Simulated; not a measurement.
# ZnReH: one candidate of a structure search, part 2 of 2

Aim: relax a trial structure of ZnReH and see where it ends.

DFT PBE, scalar-relativistic, plane waves, PAW. The steps go on from the part before.

### Step 4. Full relaxation

The input, input.yaml:

```yaml
crystal:
  lattice:
    - [3.34018955, 0.0, 0.0]
    - [-1.67009477, 2.892689, 0.0]
    - [0.0, 0.0, 3.40507976]
  atoms:
    - { symbol: Zn, position: [0.0, 0.0, 0.0] }
    - { symbol: Re, position: [0.66666667, 0.33333333, 0.5] }
    - { symbol: H, position: [0.33333333, 0.66666667, 0.0] }
basis:
  ecutwfc: 420
kpoints:
  mp_grid: { grid: [18, 18, 14] }
hamiltonian:
  xc: pbe
scf:
  occupations: { method: gaussian, width: 0.1 }
output:
  forces: true
  stress: true
  eigenvalues: true
  write_density: true
  write_potential: true
  elf: true
  volumetric_format: npy
relax:
  adjacent_minimum: "off"
  f_tol: 0.01
  max_steps: 80
  cell: { stress_tol: 0.05 }
```

Command:

```console
> dft run input.yaml --threads 1 --pin off --max-ram 2560MiB --backend cpu --events-out ev --progress --plain --runs-dir out
```

The log of the run:

```text
Warning: RAYON_NUM_THREADS=1 ignored (pool sized by the plan → 1); use --threads N
Engine: dft, aarch64-unknown-linux-gnu
Pseudopotentials: kind: paw
Pseudopotential: Zn, paw, valence charge 12, recommended cutoff 420 eV (normal), Zn.paw
Pseudopotential: Re, paw, valence charge 15, recommended cutoff 420 eV (normal), Re.paw
Pseudopotential: H, paw, valence charge 1, recommended cutoff 420 eV (normal), H.paw
Functional definition: PBE
  parameter kappa = 0.804
  parameter beta = 0.06672455060314922
  exchange = pbe_x(kappa = kappa, mu = beta*pi^2/3)
  correlation = pbe_c(beta = beta)
Crystal: 3 atoms, lattice volume = 32.900 Å³
Basis set: ecut = 420 eV, 635 PW (Γ), exchange–correlation on 48×48×48 points (8 copies of the dense FFT grid, shifted against one another)
Bands: 18, of which v1, the nominal top of the filled ones, is band 14 counted from 1 (13 counted from 0)
Symmetry: 12 space group operations
Space group: P-6m2 (ITA 187), of the structure as read, at distance tolerance 3.2e-5 Å
k-points: 296 of 4536 (time reversal used)
Non-local potential: Zn, projectors of the file, l = 0: 2, l = 1: 2, l = 2: 3, l = 3: 1
Non-local potential: Re, projectors of the file, l = 0: 3, l = 1: 2, l = 2: 2, l = 3: 1
Non-local potential: H, projectors of the file, l = 0: 2, l = 1: 1
PAW form: soft (Blöchl's): semilocal exchange-correlation on the pseudo side does not see the compensation charge
PAW one-centre angular grid: Zn, 590 points (default); XC on 64 Gauss nodes
PAW one-centre angular grid: Re, 590 points (default); XC on 64 Gauss nodes
PAW one-centre angular grid: H, 110 points (default); XC on 64 Gauss nodes
Initial density: superposition of atomic densities (neutral atoms: chi_scale 0, normalization atom), corrected by the library's trained network
Initial wavefunctions: pseudopotential atomic-orbital guess
Functional: x = pbe(κ = 0.804, μ = 0.2195149727645171), c = pbe(β = 0.06672455060314922)
SCF iter   1: F=—  HF=-14200.008517 eV  |F-HF|=—  |Δ(HF+E_count)|=         —  Δρ=1.16e-2  dr2=3.02e-2  ethr=1.77e-3  ⟨swp⟩=5.0  Hψ=25082  notcnv=0
preconditioner: auto → none  [metal: Δε(μ)=0.019 eV  Ē_g=8.665 eV  σ=0.100 eV  W_gap=0.11  n_scr=8 (ndim 8)  ℏωp=29.0 eV  f_vac=0.000  D(μ)=1.00/eV (n_scr^D=8)  sad-step TF]
SCF iter   2: F=—  HF=-14200.004089 eV  |F-HF|=—  |Δ(HF+E_count)|=   4.43e-3  Δρ=6.44e-3  dr2=1.14e-2  ethr=1.08e-4  ⟨swp⟩=1.0  Hψ=7699  notcnv=0
SCF iter   3: F=—  HF=-14200.002013 eV  |F-HF|=—  |Δ(HF+E_count)|=   2.08e-3  Δρ=2.24e-3  dr2=1.10e-3  ethr=4.06e-5  ⟨swp⟩=2.3  Hψ=8414  notcnv=0
SCF iter   4: F=—  HF=-14200.001565 eV  |F-HF|=—  |Δ(HF+E_count)|=   4.48e-4  Δρ=4.28e-4  dr2=3.19e-5  ethr=3.93e-6  ⟨swp⟩=2.0  Hψ=7886  notcnv=0
SCF iter   5: F=—  HF=-14200.001566 eV  |F-HF|=—  |Δ(HF+E_count)|=   1.04e-6  Δρ=8.32e-5  dr2=1.40e-6  ethr=1.14e-7  ⟨swp⟩=2.0  Hψ=7615  notcnv=0
SCF iter   6: F=-14200.001566 eV  HF=-14200.001566 eV  |F-HF|=1.50e-8  |Δ(HF+E_count)|=   2.81e-7  Δρ=1.76e-5  dr2=4.68e-8  ethr=3.57e-10  ⟨swp⟩=6.4  Hψ=34855  notcnv=0
SCF 1 converged in 6 iterations: F = -14200.001566 eV  dr2 = 4.68e-8
relax step   1: F+E_penalty+E_count = -14200.00156637 eV  Δ(F+E_penalty+E_count) = +0.000e0 eV  max|allowed force component| = 2.082e-16 eV/Å  Δτ_max = 0.0000 Å  P = -3.973 GPa  Ω = 32.900 Å³  (6 SCF iters, dr2 threshold 1.00e-7 eV, accepted)
[... from here on, the SCF cycles and remarks between the steps are left out ...]
relax step   2: F+E_penalty+E_count = -14200.07978049 eV  Δ(F+E_penalty+E_count) = -7.821e-2 eV  max|allowed force component| = 1.232e-16 eV/Å  Δτ_max = 0.0000 Å  P = +2.103 GPa  Ω = 31.635 Å³  energy of the carried Pulay correction = +1.728e-3 eV  (6 SCF iters, dr2 threshold 3.00e-7 eV, accepted)
relax step   3: F+E_penalty+E_count = -14200.14622971 eV  Δ(F+E_penalty+E_count) = -6.645e-2 eV  max|allowed force component| = 1.980e-16 eV/Å  Δτ_max = 0.0000 Å  P = +3.921 GPa  Ω = 31.169 Å³  energy of the carried Pulay correction = +2.499e-3 eV  (6 SCF iters, dr2 threshold 3.00e-7 eV, accepted)
relax step   4: F+E_penalty+E_count = -14200.21933522 eV  Δ(F+E_penalty+E_count) = -7.311e-2 eV  max|allowed force component| = 1.230e-16 eV/Å  Δτ_max = 0.0000 Å  P = +4.593 GPa  Ω = 30.934 Å³  energy of the carried Pulay correction = +2.967e-3 eV  (6 SCF iters, dr2 threshold 3.00e-7 eV, accepted)
relax step   5: F+E_penalty+E_count = -14200.26891372 eV  Δ(F+E_penalty+E_count) = -4.958e-2 eV  max|allowed force component| = 9.792e-17 eV/Å  Δτ_max = 0.0000 Å  P = -1.900 GPa  Ω = 31.831 Å³  energy of the carried Pulay correction = +1.949e-3 eV  (6 SCF iters, dr2 threshold 3.00e-7 eV, accepted)
relax step   6: F+E_penalty+E_count = -14200.27755123 eV  Δ(F+E_penalty+E_count) = -8.638e-3 eV  max|allowed force component| = 1.118e-16 eV/Å  Δτ_max = 0.0000 Å  P = +4.146 GPa  Ω = 30.869 Å³  energy of the carried Pulay correction = +3.372e-3 eV  (6 SCF iters, dr2 threshold 3.00e-7 eV, accepted)
relax step   7: F+E_penalty+E_count = -14200.28895373 eV  Δ(F+E_penalty+E_count) = -1.140e-2 eV  max|allowed force component| = 4.934e-17 eV/Å  Δτ_max = 0.0000 Å  P = -0.372 GPa  Ω = 31.531 Å³  energy of the carried Pulay correction = +2.443e-3 eV  (6 SCF iters, dr2 threshold 3.00e-7 eV, accepted)
relax step   8: F+E_penalty+E_count = -14200.28944035 eV  Δ(F+E_penalty+E_count) = -4.866e-4 eV  max|allowed force component| = 1.002e-16 eV/Å  Δτ_max = 0.0000 Å  P = +0.001 GPa  Ω = 31.468 Å³  energy of the carried Pulay correction = +2.542e-3 eV  (6 SCF iters, dr2 threshold 3.00e-7 eV, accepted)
relax step   9: F+E_penalty+E_count = -14200.32402377 eV  Δ(F+E_penalty+E_count) = -3.458e-2 eV  max|allowed force component| = 1.492e-16 eV/Å  Δτ_max = 0.0000 Å  P = +1.473 GPa  Ω = 31.468 Å³  stress off target by 4.41e0 GPa  SCF on the basis re-selected at this cell (its energy is not comparable with the rows above)  (7 SCF iters)
relax step  10: F+E_penalty+E_count = -14200.33976791 eV  Δ(F+E_penalty+E_count) = -1.574e-2 eV  max|allowed force component| = 1.372e-16 eV/Å  Δτ_max = 0.0000 Å  P = +0.416 GPa  Ω = 31.730 Å³  energy of the carried Pulay correction = -2.551e-4 eV  (6 SCF iters, dr2 threshold 3.00e-7 eV, accepted)
relax step  11: F+E_penalty+E_count = -14200.34558135 eV  Δ(F+E_penalty+E_count) = -5.813e-3 eV  max|allowed force component| = 8.674e-17 eV/Å  Δτ_max = 0.0000 Å  P = +0.586 GPa  Ω = 31.865 Å³  energy of the carried Pulay correction = -3.223e-4 eV  (6 SCF iters, dr2 threshold 3.00e-7 eV, accepted)
relax step  12: F+E_penalty+E_count = -14200.34542057 eV  Δ(F+E_penalty+E_count) = +1.608e-4 eV  max|allowed force component| = 1.122e-16 eV/Å  Δτ_max = 0.0000 Å  P = -0.455 GPa  Ω = 32.039 Å³  energy of the carried Pulay correction = -5.517e-4 eV  (6 SCF iters, dr2 threshold 3.00e-7 eV, accepted)
relax step  13: F+E_penalty+E_count = -14200.34562897 eV  Δ(F+E_penalty+E_count) = -2.084e-4 eV  max|allowed force component| = 2.467e-17 eV/Å  Δτ_max = 0.0000 Å  P = -0.003 GPa  Ω = 31.965 Å³  energy of the carried Pulay correction = -4.531e-4 eV  (6 SCF iters, dr2 threshold 3.00e-7 eV, accepted)
relax step  14: F+E_penalty+E_count = -14200.34652155 eV  Δ(F+E_penalty+E_count) = -8.926e-4 eV  max|allowed force component| = 3.855e-17 eV/Å  Δτ_max = 0.0000 Å  P = +0.009 GPa  Ω = 31.965 Å³  stress off target by 8.83e-2 GPa  SCF on the basis re-selected at this cell (its energy is not comparable with the rows above)  (6 SCF iters)
relax step  15: F+E_penalty+E_count = -14200.34652950 eV  Δ(F+E_penalty+E_count) = -7.944e-6 eV  max|allowed force component| = 7.401e-17 eV/Å  Δτ_max = 0.0000 Å  P = +0.005 GPa  Ω = 31.975 Å³  energy of the carried Pulay correction = -1.044e-5 eV  (6 SCF iters, accepted)
relax step  16: F+E_penalty+E_count = -14200.34653882 eV  Δ(F+E_penalty+E_count) = -9.320e-6 eV  max|allowed force component| = 6.245e-17 eV/Å  Δτ_max = 0.0000 Å  P = +0.005 GPa  Ω = 31.975 Å³  stress off target by 3.86e-2 GPa  SCF on the basis re-selected at this cell (its energy is not comparable with the rows above)  (8 SCF iters)
basis re-selected at this cell: Δ(F+E_penalty+E_count) = -9.320e-6 eV, ΔP = -0.000 GPa vs the last step (what re-selecting the basis moved, of the pressure what is left beyond the Pulay correction that the steps carried, after the strain that the cell walked since its last selection, with what the two solves' SCF thresholds leave and, on support functions, any second-order correction that the steps lacked; it is no measure of the basis error at this ecutwfc). This SCF's stress stands 3.86e-2 GPa from its target on what of the cell is left free (relax.cell.stress_tol is 5.00e-2 GPa) and its largest allowed force component is 6.25e-17 eV/Å (relax.f_tol is 1.00e-2 eV/Å): within both
SCF converged after 8 iterations
Free energy (F): -14200.346539 eV
Harris-Foulkes:  -14200.346539 eV  (|F-HF|=3.64e-12)
Internal energy: -14200.334959 eV  (E = F + TS)
E sigma→0 (E₀):  -14200.340749 eV
Entropy (-TS):   -0.011580 eV (-3.860 meV/atom)
Fermi energy:    16.907966 eV
--- Per-component energies (eV) ---
  E_band       = -55.862187
  E_kinetic    = 682.687202
  E_local      = -2360.979304  (includes V_loc(G=0)·N_el)
  E_nonlocal   = 661.106899
  E_hartree    = 929.834899
  E_xc         = -549.849388
  E_vxc        = -367.512960  (∫ρ·V_xc dr)
  E_paw        = -10481.872193  (= ΣΔE_a)
  E_vpaw       = -530.832291  (= ΣTr[D̂ρ^β])
  E_aug_tail   = -0.001531  (compensation charges beyond the density's cutoff)
  E_ewald      = -3081.261543
  E_smearing   = -0.011580  (= −TS)
  E_closure    = 0.000000  (closes the sum)
  Σ components = -14200.346539   (vs F -14200.346539, Δ=0.00e0)
--- Forces (eV/Å), atoms counted from 1 ---
  atom   1  Zn    -0.00000000     0.00000000     0.00000000
  atom   2  Re     0.00000000     0.00000000     0.00000000
  atom   3  H     -0.00000000     0.00000000     0.00000000
  max |Σ_I F_I| component: 7.40e-17 eV/Å
--- Stress (GPa, compression-positive) ---
       -0.011554       0.000000       0.000000
       -0.000000      -0.011554       0.000000
        0.000000       0.000000       0.038640
  P = ⅓ Tr σ = 0.0052 GPa (0.052 kbar)
--- Band table (eV; the first three rows and the last of 296) ---
  k-point 0: bands = ["-63.1080", "-25.0698", "-24.6803", "-24.6803", "4.5548", "8.3281", "8.7421", "8.7421", "9.2199", "9.2199", "12.2313", "15.3366", "15.6562", "15.6562", "18.0073", "18.0073", "18.7494", "27.5582"]
  k-point 1: bands = ["-63.1080", "-25.0701", "-24.6803", "-24.6803", "4.5898", "8.3387", "8.7409", "8.7409", "9.2197", "9.2197", "12.1252", "15.1946", "15.6624", "15.6624", "18.0015", "18.0015", "19.0380", "27.5513"]
  k-point 2: bands = ["-63.1080", "-25.0708", "-24.6803", "-24.6803", "4.6914", "8.3715", "8.7376", "8.7376", "9.2190", "9.2190", "11.8134", "14.9122", "15.6800", "15.6800", "17.9851", "17.9851", "19.7494", "27.5340"]
  k-point 295: bands = ["-63.0667", "-25.0562", "-25.0532", "-24.9871", "7.3613", "8.7707", "8.8673", "8.8681", "9.0496", "11.6106", "12.8569", "14.2658", "14.9523", "16.6554", "16.7789", "17.2325", "21.5168", "22.1772"]
--- Relaxed structure (13 steps of the walk, 13 accepted, 3 SCFs on fresh bases) ---
  F+E_penalty+E_count = -14200.34653882 eV   max|allowed force component| = 6.245e-17 eV/Å   (the final SCF, on the basis selected at the relaxed cell)
  cell:  # Å, volume = 31.9747 Å³
    - [2.9060282370898376, -2.511528526296479e-9, 0.0]
    - [-1.4530141163698713, 2.516694278690471, 0.0]
    - [0.0, 0.0, 4.3719594757705575]
  atoms:
    - { symbol: Zn, position: [-7.499071252930588e-33, 2.367261288384456e-34, 0.0] }
    - { symbol: Re, position: [0.6666666666666666, 0.33333333333333337, 0.5] }
    - { symbol: H, position: [0.33333333333333326, 0.6666666666666666, 0.0] }
```

It took 6 min on 1 thread of Arm Neoverse V1, shared host; peak memory 0.49 GiB.

The steps of the relaxation:

```
step  energy from step 1 (eV/cell)  largest force component (eV/Å)  pressure (GPa)  volume (Å³)
   1                        0.0000                          0.0000           -3.97        32.90
   2                       -0.0782                          0.0000            2.10        31.63
   3                       -0.1447                          0.0000            3.92        31.17
   4                       -0.2178                          0.0000            4.59        30.93
   5                       -0.2673                          0.0000           -1.90        31.83
   6                       -0.2760                          0.0000            4.15        30.87
   7                       -0.2874                          0.0000           -0.37        31.53
   8                       -0.2879                          0.0000            0.00        31.47
   9                       -0.3225                          0.0000            1.47        31.47
  10                       -0.3382                          0.0000            0.42        31.73
  11                       -0.3440                          0.0000            0.59        31.86
  12                       -0.3439                          0.0000           -0.45        32.04
  13                       -0.3441                          0.0000            0.00        31.96
  14                       -0.3450                          0.0000            0.01        31.96
  15                       -0.3450                          0.0000            0.01        31.97
  16                       -0.3450                          0.0000            0.01        31.97
```

Step 1 is the start. Steps 9, 14, 16 each repeat the geometry before them on a plane-wave basis chosen anew, so the energy can jump there without any move.

|  | before | after | change |
| --- | --- | --- | --- |
| a (Å) | 3.340 | 2.906 | -13.0 % |
| b (Å) | 3.340 | 2.906 | -13.0 % |
| c (Å) | 3.405 | 4.372 | +28.4 % |
| volume (Å³/atom) | 10.97 | 10.66 | -2.8 % |
| shortest distance (Å) | 1.928 | 1.678 | -13.0 % |
| space group (0.01 Å) | P-6m2 | P-6m2 | same |

Forces and stress were held to the start's 12 operations: a distortion of lower symmetry was not tested.

Density in a lattice plane of the grid's cell (edges 2.91 and 2.91 Å, at 0.000 of the third edge), which holds Zn and H.

Ten even steps from ' ' (0.15 e/Å³) to '@' (45.59 e/Å³):
```
##++--..                                ..--++**
==::..                                  ..::====
....                                    ....::::
                                                
                                                
                                                
                                                
                                                
                                                
                                                
                                                
                                                
                                                
                                                
                                                
                                                
..::::....                                    ..
======::..                                  ..::
##**++--..                                ..--++
@@##++::..                              ..::++##
```
Columns run along the first of these edges and rows up along the second, over one cell in 24 and 20 even steps from the bottom left corner. Atoms in the plane (fractional): Zn at (1.00, 0.00), H at (0.33, 0.67).

ELF in the same plane.

Ten even steps from '0' (0.00) to '9' (0.99):
```
000001122344443221100000
000011234566543221100000
000122346788653221100000
011223579999753221100000
112245789999753221111011
123457999999753221111111
224579999998753222111112
235789999997643211111112
345789999876432211111222
345677777654332221112223
334455554433222222222222
222333322222222222222222
222222222222222212222222
111111122111222212211111
111111111111122222111111
000000111111122221111111
000000111111222221111100
000000111122222211111000
000000112222222221110000
000000112223332221100000
```
Columns run along the first of these edges and rows up along the second, over one cell in 24 and 20 even steps from the bottom left corner. Atoms in the plane (fractional): Zn at (1.00, 0.00), H at (0.33, 0.67).

Both are smooth fields of the valence electrons: close to the nuclei they are not physical.

Outside the cores ELF peaks at 0.99 at H; 0.47 between the atoms, 1.7 Å from Re.

### Step 5. Summary of results

The summary covers parts 1 to 2. Changes of volume or cell count from the first structure of part 1.

```
                                                              quantity                                                                       value
                                symmetry at the end (tolerance 0.05 Å)                                                 space group P-6m2 (No. 187)
                                                     conventional cell  a = 2.906 Å, b = 2.906 Å, c = 4.372 Å, α = 90.00°, β = 90.00°, γ = 120.00°
                                                                volume                                                               10.66 Å³/atom
energy over the elements (uncorrected; H, N, O, F and Cl as molecules)                                                               +0.88 eV/atom
                                                       gap on the mesh                                                                none (metal)
```

In words: The space group P-6m2 (No. 187) is kept, and the volume per atom shrinks by 2.8 % from the first guess. With a positive formation energy it can't be a ground state. No finished test with a distortion of lower symmetry is shown, so the end may be a saddle point. The runs treat Re without spin-orbit coupling. Other magnetic orders were not searched.
